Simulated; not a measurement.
**MnClO₃: single points with varied inputs**

Aim: run MnClO₃ under a spread of inputs, and see what each costs and gives.

The runs use an electronic-structure code, Gaussian basis; the settings change from run to run.

### 1 The molecule

The structure was relaxed beforehand with PBE0-D4 in a triple-zeta def2 set.

SMILES `[O]=[Mn](=[O])(=[O])[Cl]`, 5 atoms, charge 0, spin multiplicity 1.

Atoms are counted from 1 here; the program's logs count them from 0.

Bond lengths: O1–Mn2 1.542 Å, Mn2–O3 1.542 Å, Mn2–O4 1.542 Å, Mn2–Cl5 2.101 Å. Angles: O1–Mn2–O3 111.4°, O1–Mn2–O4 111.4°, O1–Mn2–Cl5 107.5°, O3–Mn2–O4 111.4°, O3–Mn2–Cl5 107.5°, O4–Mn2–Cl5 107.5°.

Coordinates:

| atom | x (Å) | y (Å) | z (Å) |
| --- | --- | --- | --- |
| O1 | -0.55216 | -0.39306 | 1.43908 |
| Mn2 | -0.00139 | -0.14071 | 0.02089 |
| O3 | 1.44990 | -0.64382 | -0.11654 |
| O4 | -0.91554 | -0.75981 | -1.05583 |
| Cl5 | 0.01920 | 1.93739 | -0.28761 |

### 2 BLYP/x2c-TZVPPall

Set apart from the defaults: D3(BJ) with three-body dispersion.

in.yaml

```yaml
crystal:
  periodic: [false, false, false]
  atoms:
    - {symbol: O, position_ang: [-0.552160, -0.393059, 1.439080]}
    - {symbol: Mn, position_ang: [-0.001394, -0.140711, 0.020894]}
    - {symbol: O, position_ang: [1.449905, -0.643818, -0.116544]}
    - {symbol: O, position_ang: [-0.915544, -0.759809, -1.055825]}
    - {symbol: Cl, position_ang: [0.019204, 1.937388, -0.287606]}
basis:
  gaussian: {orbitals: x2c-TZVPPall}
hamiltonian: {xc: {name: BLYP}, dispersion: d3bjatm}
output: {forces: true}
```

On the command line:

```
$ dft run in.yaml --threads 4 --pin off --events-out ev --progress --plain --max-ram 10444MiB
```

The program printed:

```text
Functional definition: BLYP
  name "BLYP"
  cite "Becke, Phys. Rev. A 38, 3098 (1988) doi:10.1103/PhysRevA.38.3098"
  cite "Lee, Yang & Parr, Phys. Rev. B 37, 785 (1988) doi:10.1103/PhysRevB.37.785"
  parameter beta = 0.0042
  parameter a = 0.04918
  parameter b = 0.132
  parameter c = 0.2533
  parameter d = 0.349
  exchange = b88_x(beta = beta)
  correlation = lyp_c(a = a, b = b, c = c, d = d)
1210 factors; their error is unknown
mean field evaluation 1: about -50213.1352 eV, gradient 1.4e2 eV
mean field evaluation 2: about -49699.7264 eV, gradient 6.1e2 eV
mean field evaluation 4: about -50238.1262 eV, gradient 3.9e1 eV
mean field evaluation 8: about -50239.5735 eV, gradient 2.9e0 eV
mean field evaluation 16: about -50239.5764 eV, gradient 1.9e-2 eV
mean field -50239.57644830 eV, -1846.2703808671 hartree, gradient 9.8e-6 eV, S^2 0.000000; 0 other end points of the search recorded, 0 dependent functions left out
the calculation of the forces begins
reference -50239.57675726 eV, -1846.2703922210 hartree; 33, 33 occupied and 166, 166 virtual orbitals, 1210 factors
Total energy: -50239.86995536 eV, -1846.2811670527 hartree
Relativity: scalar
Atom 0 at    -0.552160    -0.393059     1.439080 Å, force    -0.858692    -0.483911     2.222253 eV/Å
Atom 1 at    -0.001394    -0.140711     0.020894 Å, force     0.017532     1.763814    -0.261965 eV/Å
Atom 2 at     1.449905    -0.643818    -0.116544 Å, force     2.259317    -0.874447    -0.200529 eV/Å
Atom 3 at    -0.915544    -0.759809    -1.055825 Å, force    -1.424585    -1.055090    -1.663347 eV/Å
Atom 4 at     0.019204     1.937388    -0.287606 Å, force     0.006428     0.649634    -0.096411 eV/Å
Dipole moment:     0.001346     0.135810    -0.020160 e Å
```

Run time: 2 s. Hardware: 4 threads of Intel Xeon Platinum 8488C, shared host; peak memory 0.3 GiB.

Largest force 2.431 eV/Å, dipole 0.66 D.

### 3 revPBE0/def2-mTZVPP

This run has charge +1, multiplicity 2, restricted open-shell orbitals, D3(BJ) with three-body dispersion, the search for lower states set to off.

in.yaml, as its differences from that of step 2:

```diff
@@ -9,4 +9,7 @@
 basis:
-  gaussian: {orbitals: x2c-TZVPPall}
-hamiltonian: {xc: {name: BLYP}, dispersion: d3bjatm}
+  gaussian: {orbitals: def2-mTZVPP}
+total_charge: 1
+magnetization: {spin_polarized: false, initial_magnetization: 1}
+hamiltonian: {xc: {name: revPBE0}, dispersion: d3bjatm}
+scf: {lower_state_search: off}
 output: {forces: true}
```

The command is unchanged.

The program printed:

```text
Functional definition: revPBE0
  name "revPBE0"
  cite "Zhang & Yang, Phys. Rev. Lett. 80, 890 (1998) doi:10.1103/PhysRevLett.80.890"
  cite "Adamo & Barone, J. Chem. Phys. 110, 6158 (1999) doi:10.1063/1.478522"
  cite "Perdew, Burke & Ernzerhof, Phys. Rev. Lett. 77, 3865 (1996) doi:10.1103/PhysRevLett.77.3865"
  parameter a = 0.25
  parameter kappa = 1.245
  parameter beta = 0.06672455060314922
  exchange = (1 - a)*pbe_x(kappa = kappa, mu = beta*pi^2/3) + a*exact_x
  correlation = pbe_c(beta = beta)
these checks for a lower state are left out or cut short: stability, starts, cluster_reference, orbital_swaps, neighbouring_geometries, increment
1238 factors; integrals over basis functions are off by at most 5.3e-4 eV
mean field evaluation 1: about -49917.2227 eV, gradient 1.4e2 eV
mean field evaluation 2: about -49917.2235 eV, gradient 1.4e2 eV
mean field evaluation 4: about -49924.1057 eV, gradient 1.5e2 eV
mean field evaluation 8: about -49954.7722 eV, gradient 6.1e1 eV
mean field evaluation 16: about -49963.5078 eV, gradient 1.6e0 eV
mean field -49963.53291197 eV, -1836.1259680161 hartree, gradient 9.0e-6 eV, S^2 0.750000; 0 other end points of the search recorded, 0 dependent functions left out
the calculation of the forces begins
reference -49963.53293638 eV, -1836.1259689128 hartree; 33, 32 occupied and 99, 100 virtual orbitals, 1238 factors
WARN: the results are in doubt because the forces break the atoms' symmetry
Total energy: -49963.80935849 eV, -1836.1361272383 hartree
Atom 0 at    -0.552160    -0.393059     1.439080 Å, force    -0.318298     0.145958     0.723626 eV/Å
Atom 1 at    -0.001394    -0.140711     0.020894 Å, force     1.085977    -1.532455     0.069060 eV/Å
Atom 2 at     1.449905    -0.643818    -0.116544 Å, force    -0.112032     0.115994    -0.000761 eV/Å
Atom 3 at    -0.915544    -0.759809    -1.055825 Å, force    -0.514558    -0.051272    -0.617831 eV/Å
Atom 4 at     0.019204     1.937388    -0.287606 Å, force    -0.141089     1.321775    -0.174093 eV/Å
Dipole moment:    -0.007118     0.550131    -0.079849 e Å
In doubt: the forces break the atoms' symmetry
Checks for a lower state left out: stability, starts, cluster_reference, orbital_swaps, neighbouring_geometries, increment
```

Wall time 4.6 s (4 threads of Intel Xeon Platinum 8488C, shared host); peak memory 0.38 GiB.

Largest force 1.880 eV/Å. The log holds a warning on this run.

### 4 LC-wPBE/ANO-RCC-VTZP

This run has the search for lower states set to full.

in.yaml, as its differences from that of step 3:

```diff
@@ -9,7 +9,5 @@
 basis:
-  gaussian: {orbitals: def2-mTZVPP}
-total_charge: 1
-magnetization: {spin_polarized: false, initial_magnetization: 1}
-hamiltonian: {xc: {name: revPBE0}, dispersion: d3bjatm}
-scf: {lower_state_search: off}
+  gaussian: {orbitals: ANO-RCC-VTZP}
+hamiltonian: {xc: {name: LC-wPBE}}
+scf: {lower_state_search: full}
 output: {forces: true}
```

Launched as before.

The program printed:

```text
Functional definition: LC-wPBE
  name "LC-wPBE"
  cite "Vydrov & Scuseria, J. Chem. Phys. 125, 234109 (2006) doi:10.1063/1.2409292"
  cite "Heyd & Scuseria, J. Chem. Phys. 120, 7274 (2004) doi:10.1063/1.1668634"
  cite "Ernzerhof & Perdew, J. Chem. Phys. 109, 3313 (1998) doi:10.1063/1.476928"
  cite "Perdew, Burke & Ernzerhof, Phys. Rev. Lett. 77, 3865 (1996) doi:10.1103/PhysRevLett.77.3865"
  parent pbe
  parameter omega = 0.4/bohr
  exchange = pbe_x_sr(omega) + exact_x_lr(omega)
  correlation = pbe_c
1478 factors; their error is unknown
332 factors; integrals over basis functions are off by at most 2.4e-5 eV
mean field evaluation 1: about -50193.7050 eV, gradient 1.5e2 eV
mean field evaluation 2: about -49815.0939 eV, gradient 6.3e2 eV
mean field evaluation 4: about -50220.5149 eV, gradient 5.3e1 eV
mean field evaluation 8: about -50223.0069 eV, gradient 5.3e-1 eV
mean field evaluation 16: about -50222.9692 eV, gradient 4.6e-3 eV
mean field evaluation 32: about -50195.7387 eV, gradient 6.6e1 eV
mean field evaluation 64: about -50201.6141 eV, gradient 2.8e1 eV
mean field evaluation 96: about -50222.9692 eV, gradient 4.8e-5 eV
mean field -50222.96924733 eV, -1845.6600774882 hartree, gradient 2.7e-5 eV, S^2 0.000000; 2 other end points of the search recorded, 0 dependent functions left out
the calculation of the forces begins
reference -50222.96924734 eV, -1845.6600774885 hartree; 33, 33 occupied and 150, 150 virtual orbitals, 1478 factors
Total energy: -50222.96924734 eV, -1845.6600774885 hartree
Relativity: scalar
Atom 0 at    -0.552160    -0.393059     1.439080 Å, force     0.344065     0.198076    -0.890939 eV/Å
Atom 1 at    -0.001394    -0.140711     0.020894 Å, force    -0.008619    -0.862995     0.128276 eV/Å
Atom 2 at     1.449905    -0.643818    -0.116544 Å, force    -0.905100     0.354489     0.079665 eV/Å
Atom 3 at    -0.915544    -0.759809    -1.055825 Å, force     0.570805     0.426861     0.665723 eV/Å
Atom 4 at     0.019204     1.937388    -0.287606 Å, force    -0.001150    -0.116430     0.017275 eV/Å
Dipole moment:     0.000146     0.014750    -0.002189 e Å
```

It took 13 s on 4 threads of Intel Xeon Platinum 8488C, shared host; peak memory 0.8 GiB.

Largest force 0.975 eV/Å, dipole 0.07 D.

### 5 BHLYP/STO-3G

in.yaml, as its differences from that of step 4:

```diff
@@ -9,5 +9,4 @@
 basis:
-  gaussian: {orbitals: ANO-RCC-VTZP}
-hamiltonian: {xc: {name: LC-wPBE}}
-scf: {lower_state_search: full}
+  gaussian: {orbitals: STO-3G}
+hamiltonian: {xc: {name: BHLYP}}
 output: {forces: true}
```

Launched as before.

The program printed:

```text
Functional definition: BHLYP
  name "BHLYP"
  cite "Becke, J. Chem. Phys. 98, 1372 (1993) doi:10.1063/1.464304"
  cite "Becke, Phys. Rev. A 38, 3098 (1988) doi:10.1103/PhysRevA.38.3098"
  cite "Lee, Yang & Parr, Phys. Rev. B 37, 785 (1988) doi:10.1103/PhysRevB.37.785"
  parameter a = 0.5
  exchange = (1 - a)*b88_x + a*exact_x
  correlation = lyp_c
571 factors; integrals over basis functions are off by at most 7.7e-4 eV
mean field evaluation 1: about -49327.3595 eV, gradient 1.7e2 eV
mean field evaluation 2: about -48998.2185 eV, gradient 2.4e2 eV
mean field evaluation 4: about -49341.7776 eV, gradient 1.7e2 eV
mean field evaluation 8: about -49346.9743 eV, gradient 1.7e2 eV
mean field evaluation 16: about -49428.4749 eV, gradient 1.3e-2 eV
a density is far from that of the atoms, so the factors are made again for it
626 factors; integrals over basis functions are off by at most 1.4e-4 eV
mean field -49428.47727741 eV, -1816.4630361195 hartree, gradient 6.9e-5 eV, S^2 0.000000; 0 other end points of the search recorded, 0 dependent functions left out
the calculation of the forces begins
reference -49428.47738873 eV, -1816.4630402106 hartree; 33, 33 occupied and 9, 9 virtual orbitals, 626 factors
Total energy: -49428.47738873 eV, -1816.4630402106 hartree
Atom 0 at    -0.552160    -0.393059     1.439080 Å, force     3.212319     1.370829    -8.259058 eV/Å
Atom 1 at    -0.001394    -0.140711     0.020894 Å, force    -0.069547    -7.027200     1.042931 eV/Å
Atom 2 at     1.449905    -0.643818    -0.116544 Å, force    -8.468518     2.833941     0.816903 eV/Å
Atom 3 at    -0.915544    -0.759809    -1.055825 Å, force     5.332554     3.510687     6.297086 eV/Å
Atom 4 at     0.019204     1.937388    -0.287606 Å, force    -0.006808    -0.688257     0.102138 eV/Å
Dipole moment:    -0.003049    -0.307388     0.045637 e Å
```

Wall time 1.2 s (4 threads of Intel Xeon Platinum 8488C, shared host).

Largest force 8.967 eV/Å, dipole 1.49 D.

### 6 PBEsol/def2-SVPD

This run has multiplicity 3, D4 dispersion.

in.yaml, as its differences from that of step 5:

```diff
@@ -9,4 +9,5 @@
 basis:
-  gaussian: {orbitals: STO-3G}
-hamiltonian: {xc: {name: BHLYP}}
+  gaussian: {orbitals: def2-SVPD}
+magnetization: {spin_polarized: true, initial_magnetization: 2}
+hamiltonian: {xc: {name: PBEsol}, dispersion: d4}
 output: {forces: true}
```

Launched as before.

The program printed:

```text
Functional definition: PBEsol
  name "PBEsol"
  cite "Perdew et al., Phys. Rev. Lett. 100, 136406 (2008) doi:10.1103/PhysRevLett.100.136406"
  cite "Perdew, Burke & Ernzerhof, Phys. Rev. Lett. 77, 3865 (1996) doi:10.1103/PhysRevLett.77.3865"
  parent pbesol
  exchange = pbesol_x
  correlation = pbesol_c
1246 factors; their error is unknown
mean field evaluation 1: about -49857.4464 eV, gradient 8.6e1 eV
mean field evaluation 2: about -49221.3660 eV, gradient 3.6e2 eV
mean field evaluation 4: about -49867.2010 eV, gradient 7.7e1 eV
mean field evaluation 8: about -49883.2531 eV, gradient 1.7e1 eV
mean field evaluation 16: about -49885.1920 eV, gradient 7.2e0 eV
mean field evaluation 32: about -49885.4641 eV, gradient 5.1e-3 eV
mean field evaluation 64: about -49885.4481 eV, gradient 2.9e-6 eV
mean field evaluation 96: about -49885.3187 eV, gradient 4.9e0 eV
mean field evaluation 128: about -49885.4466 eV, gradient 1.2e0 eV
mean field evaluation 160: about -49885.4574 eV, gradient 2.8e-1 eV
mean field evaluation 192: about -49885.3136 eV, gradient 5.4e0 eV
mean field evaluation 224: about -49885.2259 eV, gradient 4.6e0 eV
mean field evaluation 256: about -49885.4406 eV, gradient 2.8e-1 eV
mean field -49885.46409304 eV, -1833.2569918372 hartree, gradient 2.8e-8 eV, S^2 2.010558; 10 other end points of the search recorded, 0 dependent functions left out
the calculation of the forces begins
reference -49885.46414689 eV, -1833.2569938163 hartree; 34, 32 occupied and 96, 98 virtual orbitals, 1246 factors
Total energy: -49885.51155984 eV, -1833.2587362098 hartree
Atom 0 at    -0.552160    -0.393059     1.439080 Å, force    -1.063345    -0.704789     2.764920 eV/Å
Atom 1 at    -0.001394    -0.140711     0.020894 Å, force    -0.446291     3.482128     0.693915 eV/Å
Atom 2 at     1.449905    -0.643818    -0.116544 Å, force     3.432494    -1.458600    -0.574545 eV/Å
Atom 3 at    -0.915544    -0.759809    -1.055825 Å, force    -1.968561    -1.723445    -2.719217 eV/Å
Atom 4 at     0.019204     1.937388    -0.287606 Å, force     0.045703     0.404706    -0.165073 eV/Å
Dipole moment:    -0.024034     0.076857     0.051035 e Å
```

It took 30 s on 4 threads of Intel Xeon Platinum 8488C, shared host; peak memory 0.42 GiB.

Largest force 3.774 eV/Å, dipole 0.46 D, ⟨S²⟩ 2.011.

### 7 PBEsol/def2-TZVPD

Set apart from the defaults: finite nuclei.

in.yaml, as its differences from that of step 6:

```diff
@@ -9,5 +9,4 @@
 basis:
-  gaussian: {orbitals: def2-SVPD}
-magnetization: {spin_polarized: true, initial_magnetization: 2}
-hamiltonian: {xc: {name: PBEsol}, dispersion: d4}
+  gaussian: {orbitals: def2-TZVPD, nuclear_model: gaussian}
+hamiltonian: {xc: {name: PBEsol}}
 output: {forces: true}
```

The command is unchanged.

The program printed:

```text
Functional definition: PBEsol
  name "PBEsol"
  cite "Perdew et al., Phys. Rev. Lett. 100, 136406 (2008) doi:10.1103/PhysRevLett.100.136406"
  cite "Perdew, Burke & Ernzerhof, Phys. Rev. Lett. 77, 3865 (1996) doi:10.1103/PhysRevLett.77.3865"
  parent pbesol
  exchange = pbesol_x
  correlation = pbesol_c
1286 factors; their error is unknown
mean field evaluation 1: about -49882.0041 eV, gradient 1.2e2 eV
mean field evaluation 2: about -49432.7666 eV, gradient 5.7e2 eV
mean field evaluation 4: about -49882.2576 eV, gradient 1.2e2 eV
mean field evaluation 8: about -49902.9963 eV, gradient 5.6e0 eV
mean field evaluation 16: about -49903.0389 eV, gradient 1.3e-2 eV
mean field -49903.03887899 eV, -1833.9028533083 hartree, gradient 5.6e-5 eV, S^2 0.000000; 0 other end points of the search recorded, 0 dependent functions left out
the calculation of the forces begins
reference -49903.03896064 eV, -1833.9028563087 hartree; 33, 33 occupied and 181, 181 virtual orbitals, 1286 factors
Total energy: -49903.03896064 eV, -1833.9028563087 hartree
Atom 0 at    -0.552160    -0.393059     1.439080 Å, force    -0.499710    -0.326025     1.298711 eV/Å
Atom 1 at    -0.001394    -0.140711     0.020894 Å, force     0.015271     1.537114    -0.228275 eV/Å
Atom 2 at     1.449905    -0.643818    -0.116544 Å, force     1.313149    -0.553070    -0.109967 eV/Å
Atom 3 at    -0.915544    -0.759809    -1.055825 Å, force    -0.828708    -0.658097    -0.960464 eV/Å
Atom 4 at     0.019204     1.937388    -0.287606 Å, force    -0.000002     0.000078    -0.000005 eV/Å
Dipole moment:     0.001005     0.101475    -0.015063 e Å
```

Run time: 2 s. Hardware: 4 threads of Intel Xeon Platinum 8488C, shared host; peak memory 0.33 GiB.

Largest force 1.554 eV/Å, dipole 0.49 D.

### 8 B97/aug-pcseg-2

Set apart from the defaults: charge -1, multiplicity 2, atoms shaken by 0.03 Å.

in.yaml

```yaml
crystal:
  periodic: [false, false, false]
  atoms:
    - {symbol: O, position_ang: [-0.544342, -0.390681, 1.443222]}
    - {symbol: Mn, position_ang: [0.015044, -0.171776, 0.017007]}
    - {symbol: O, position_ang: [1.459461, -0.616450, -0.102735]}
    - {symbol: O, position_ang: [-0.875295, -0.742258, -1.037657]}
    - {symbol: Cl, position_ang: [0.053682, 1.912006, -0.342623]}
basis:
  gaussian: {orbitals: aug-pcseg-2}
total_charge: -1
magnetization: {spin_polarized: true, initial_magnetization: 1}
hamiltonian: {xc: {name: B97}}
```

Same command.

The program printed:

```text
Functional definition: B97
  name "B97"
  cite "Becke, J. Chem. Phys. 107, 8554 (1997) doi:10.1063/1.475007"
  parameter cx = 0.1943
  parameter cx0 = 0.8094
  parameter cx1 = 0.5073
  parameter cx2 = 0.7481
  parameter css0 = 0.1737
  parameter css1 = 2.3487
  parameter css2 = -2.4868
  parameter cos0 = 0.9454
  parameter cos1 = 0.7471
  parameter cos2 = -4.5961
  exchange = spin_sum(e_x_unif_s*poly(b97_u_x, cx0, cx1, cx2)) + cx*exact_x
  correlation = spin_sum(e_c_pw_same_spin*poly(b97_u_same, css0, css1, css2))
      + integral(e_c_pw_opposite_spin*poly(b97_u_opposite, cos0, cos1, cos2))
1472 factors; their error is unknown
mean field evaluation 1: about -49959.2926 eV, gradient 9.6e1 eV
mean field evaluation 2: about -49508.5064 eV, gradient 3.9e2 eV
mean field evaluation 4: about -49915.9896 eV, gradient 1.5e2 eV
mean field evaluation 8: about -49983.3171 eV, gradient 1.6e-1 eV
mean field evaluation 16: about -49983.3172 eV, gradient 1.8e-5 eV
mean field -49983.31716498 eV, -1836.8530259039 hartree, gradient 7.4e-6 eV, S^2 0.762655; 4 other end points of the search recorded, 0 dependent functions left out
reference -49983.31720904 eV, -1836.8530275230 hartree; 34, 33 occupied and 235, 236 virtual orbitals, 1472 factors
Total energy: -49983.31720904 eV, -1836.8530275230 hartree
```

Run time: 45 s. Hardware: 4 threads of Intel Xeon Platinum 8488C, shared host; peak memory 1.8 GiB.

⟨S²⟩ 0.763.

### 9 The runs in one table

| level | charge | multiplicity | geometry | functions | energy (eV) | time |
| --- | --- | --- | --- | --- | --- | --- |
| BLYP/x2c-TZVPPall | 0 | 1 | relaxed | 199 | -50239.870 | 2 s |
| revPBE0/def2-mTZVPP | 1 | 2 | relaxed | 132 | -49963.809 | 4.6 s |
| LC-wPBE/ANO-RCC-VTZP | 0 | 1 | relaxed | 183 | -50222.969 | 13 s |
| BHLYP/STO-3G | 0 | 1 | relaxed | 42 | -49428.477 | 1.2 s |
| PBEsol/def2-SVPD | 0 | 3 | relaxed | 130 | -49885.512 | 30 s |
| PBEsol/def2-TZVPD | 0 | 1 | relaxed | 214 | -49903.039 | 2 s |
| B97/aug-pcseg-2 | -1 | 2 | shaken | 269 | -49983.317 | 45 s |

### 10 Summary of results

| quantity | value |
| --- | --- |
| runs | 7 |
| quickest | BHLYP/STO-3G, 1.2 s |
| slowest | B97/aug-pcseg-2, 45 s |
| spread of total energies, same state and geometry | 811.4 eV |
| dipole, same state and geometry | 0.07 to 1.49 D |

**Reading.** B97/aug-pcseg-2 took 38 times as long as BHLYP/STO-3G. The jobs differ in tasks and options as well as level. The totals spread over 811 eV; they can't be compared across methods or bases. Some of these runs are scalar-relativistic and others not, which shifts the totals of all-electron atoms past neon by eV; core potentials, where a basis has them, take the core out of the total altogether. At the PBE0-D4/def2-TZVP geometry and in the same state, runs without warnings or point charges leave forces up to 8.97 eV/Å (BHLYP/STO-3G).
